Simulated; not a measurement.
Molecular dynamics of NaTmPd$_{6}$O$_{8}$

Input file:

```yaml
accuracy: low
crystal:
  lattice:
    - [5.744632, 0.0, 0.0]
    - [0.0, 5.744632, 0.0]
    - [0.0, 0.0, 5.744632]
  atoms:
    - { symbol: Na, position: [0.51266823, 0.49330652, 0.53123722] }
    - { symbol: Tm, position: [-0.00235922, -0.01425707, 0.00473887], spin: 2.0 }
    - { symbol: Pd, position: [0.2507939, 0.00900251, 0.51466736] }
    - { symbol: Pd, position: [0.75899477, -0.0020036, 0.51116605] }
    - { symbol: Pd, position: [0.49662824, 0.2414012, 0.0023122] }
    - { symbol: Pd, position: [0.50929256, 0.7434862, 0.0153071] }
    - { symbol: Pd, position: [-0.00262036, 0.49114637, 0.2546778] }
    - { symbol: Pd, position: [0.00226542, 0.49924083, 0.76187665] }
    - { symbol: O, position: [0.24555882, 0.25281433, 0.25410313] }
    - { symbol: O, position: [0.77027397, 0.75488912, 0.77241794] }
    - { symbol: O, position: [0.77664625, 0.74608502, 0.25899567] }
    - { symbol: O, position: [0.74951361, 0.24564836, 0.75981836] }
    - { symbol: O, position: [0.24211557, 0.23152892, 0.77714943] }
    - { symbol: O, position: [0.24152112, 0.74535246, 0.2421492] }
    - { symbol: O, position: [0.25655098, 0.7546387, 0.77694164] }
    - { symbol: O, position: [0.74819599, 0.2479163, 0.25343171] }
magnetization:
  spin_polarized: true
basis:
  ecutwfc: 420.0
kpoints:
  mp_grid: { grid: [2, 2, 2] }
hamiltonian:
  xc: lda
scf:
  occupations: { method: fermi_dirac, width: 0.05 }
  lower_state_search: "off"
md:
  timestep: 1
  n_steps: 130
  ensemble: nve
  temperature: 650.0
  initial_velocities: maxwell_boltzmann
  seed: 566050
```

Run as:

```bash
$ dft run input.yaml --threads 2 --pin off --max-ram 5120MiB --backend cpu --events-out ev --progress --plain --runs-dir out
```

It goes on from the last frame of an earlier run, with new velocities.

Output, in part (step lines):

```
md step     0: t =     0.00 fs  T =   650.0 K  F+E_penalty+E_count = -59655.74525477 eV  E_kin = 1.260285 eV  conserved = -59654.48496978 eV  (47 SCF iters)
md step     1: t =     1.00 fs  T =   655.8 K  F+E_penalty+E_count = -59655.75643841 eV  E_kin = 1.271490 eV  conserved = -59654.48494843 eV  (19 SCF iters)
md step     2: t =     2.00 fs  T =   660.1 K  F+E_penalty+E_count = -59655.76470050 eV  E_kin = 1.279776 eV  conserved = -59654.48492492 eV  (18 SCF iters)
md step     3: t =     3.00 fs  T =   663.0 K  F+E_penalty+E_count = -59655.77039679 eV  E_kin = 1.285495 eV  conserved = -59654.48490150 eV  (21 SCF iters)
md step     4: t =     4.00 fs  T =   664.8 K  F+E_penalty+E_count = -59655.77389200 eV  E_kin = 1.289013 eV  conserved = -59654.48487856 eV  (21 SCF iters)
md step     5: t =     5.00 fs  T =   665.7 K  F+E_penalty+E_count = -59655.77552054 eV  E_kin = 1.290661 eV  conserved = -59654.48486003 eV  (20 SCF iters)
md step     6: t =     6.00 fs  T =   665.7 K  F+E_penalty+E_count = -59655.77555352 eV  E_kin = 1.290706 eV  conserved = -59654.48484786 eV  (22 SCF iters)
md step     7: t =     7.00 fs  T =   665.0 K  F+E_penalty+E_count = -59655.77417627 eV  E_kin = 1.289334 eV  conserved = -59654.48484208 eV  (21 SCF iters)
[... lines left out ...]
md step   130: t =   130.00 fs  T =   573.9 K  F+E_penalty+E_count = -59655.59783313 eV  E_kin = 1.112645 eV  conserved = -59654.48518828 eV  (23 SCF iters)
```

The steps, from the saved trajectory:

```json
{"time (fs)": "0", "T (K)": "650", "potential energy less start (eV)": "0.000", "conserved less start (meV/atom)": "0.00"}
{"time (fs)": "4", "T (K)": "665", "potential energy less start (eV)": "-0.029", "conserved less start (meV/atom)": "0.01"}
{"time (fs)": "8", "T (K)": "664", "potential energy less start (eV)": "-0.026", "conserved less start (meV/atom)": "0.01"}
{"time (fs)": "12", "T (K)": "650", "potential energy less start (eV)": "-0.001", "conserved less start (meV/atom)": "0.00"}
{"time (fs)": "16", "T (K)": "620", "potential energy less start (eV)": "0.059", "conserved less start (meV/atom)": "0.00"}
{"time (fs)": "20", "T (K)": "566", "potential energy less start (eV)": "0.164", "conserved less start (meV/atom)": "0.00"}
{"time (fs)": "24", "T (K)": "492", "potential energy less start (eV)": "0.306", "conserved less start (meV/atom)": "0.01"}
{"time (fs)": "28", "T (K)": "417", "potential energy less start (eV)": "0.452", "conserved less start (meV/atom)": "0.02"}
{"time (fs)": "32", "T (K)": "360", "potential energy less start (eV)": "0.562", "conserved less start (meV/atom)": "0.02"}
{"time (fs)": "36", "T (K)": "330", "potential energy less start (eV)": "0.620", "conserved less start (meV/atom)": "0.02"}
{"time (fs)": "40", "T (K)": "320", "potential energy less start (eV)": "0.639", "conserved less start (meV/atom)": "0.01"}
{"time (fs)": "44", "T (K)": "320", "potential energy less start (eV)": "0.640", "conserved less start (meV/atom)": "0.01"}
{"time (fs)": "48", "T (K)": "325", "potential energy less start (eV)": "0.630", "conserved less start (meV/atom)": "0.01"}
{"time (fs)": "52", "T (K)": "338", "potential energy less start (eV)": "0.604", "conserved less start (meV/atom)": "0.02"}
{"time (fs)": "56", "T (K)": "363", "potential energy less start (eV)": "0.557", "conserved less start (meV/atom)": "0.01"}
{"time (fs)": "60", "T (K)": "396", "potential energy less start (eV)": "0.493", "conserved less start (meV/atom)": "0.01"}
{"time (fs)": "64", "T (K)": "429", "potential energy less start (eV)": "0.429", "conserved less start (meV/atom)": "0.00"}
{"time (fs)": "68", "T (K)": "450", "potential energy less start (eV)": "0.388", "conserved less start (meV/atom)": "0.00"}
{"time (fs)": "72", "T (K)": "449", "potential energy less start (eV)": "0.389", "conserved less start (meV/atom)": "0.00"}
{"time (fs)": "76", "T (K)": "427", "potential energy less start (eV)": "0.432", "conserved less start (meV/atom)": "0.00"}
{"time (fs)": "80", "T (K)": "395", "potential energy less start (eV)": "0.495", "conserved less start (meV/atom)": "0.01"}
{"time (fs)": "84", "T (K)": "367", "potential energy less start (eV)": "0.549", "conserved less start (meV/atom)": "0.01"}
{"time (fs)": "88", "T (K)": "355", "potential energy less start (eV)": "0.572", "conserved less start (meV/atom)": "0.01"}
{"time (fs)": "92", "T (K)": "361", "potential energy less start (eV)": "0.560", "conserved less start (meV/atom)": "0.01"}
{"time (fs)": "96", "T (K)": "382", "potential energy less start (eV)": "0.519", "conserved less start (meV/atom)": "0.01"}
{"time (fs)": "100", "T (K)": "408", "potential energy less start (eV)": "0.469", "conserved less start (meV/atom)": "0.00"}
{"time (fs)": "104", "T (K)": "429", "potential energy less start (eV)": "0.429", "conserved less start (meV/atom)": "0.00"}
{"time (fs)": "108", "T (K)": "441", "potential energy less start (eV)": "0.405", "conserved less start (meV/atom)": "0.00"}
{"time (fs)": "112", "T (K)": "453", "potential energy less start (eV)": "0.381", "conserved less start (meV/atom)": "0.01"}
{"time (fs)": "116", "T (K)": "480", "potential energy less start (eV)": "0.329", "conserved less start (meV/atom)": "0.01"}
{"time (fs)": "120", "T (K)": "525", "potential energy less start (eV)": "0.242", "conserved less start (meV/atom)": "0.00"}
{"time (fs)": "124", "T (K)": "568", "potential energy less start (eV)": "0.158", "conserved less start (meV/atom)": "-0.01"}
{"time (fs)": "128", "T (K)": "582", "potential energy less start (eV)": "0.132", "conserved less start (meV/atom)": "-0.02"}
```

The run went to its last step. The conserved energy stayed within 0.025 meV per atom of its start (net change -0.014 meV per atom), so the integration is sound. A run of 0.13 ps of so small a system gives no equilibrium averages. No Hubbard correction was used and the magnetic state wasn't searched. Limits of this set-up: coarse k mesh, low accuracy level.

Mean squared displacements from the first frame to the last, about the centre of mass: Na 0.07 Å², Tm 0.03 Å², Pd 0.01 Å², O 0.02 Å².

Last frame:

```xyz
16
Lattice="5.7446 0.0000 0.0000 0.0000 5.7446 0.0000 0.0000 0.0000 5.7446" Properties=species:S:1:pos:R:3
Na 2.842 2.898 2.819
Tm 0.120 -0.033 0.100
Pd 1.415 -0.004 3.051
Pd 4.342 -0.004 2.886
Pd 2.888 1.445 0.026
Pd 2.861 4.261 0.043
Pd -0.056 2.830 1.511
Pd -0.028 2.799 4.266
O 1.322 1.382 1.464
O 4.331 4.264 4.364
O 4.345 4.338 1.454
O 4.412 1.250 4.500
O 1.466 1.474 4.424
O 1.308 4.284 1.415
O 1.395 4.303 4.454
O 4.348 1.355 1.352
```

Time of the run: 47 min on 2 threads of Intel(R) Xeon(R) Platinum 8175M CPU @ 2.50GHz (Skylake/Cascade Lake), on a shared host, peak memory 0.8 GiB.
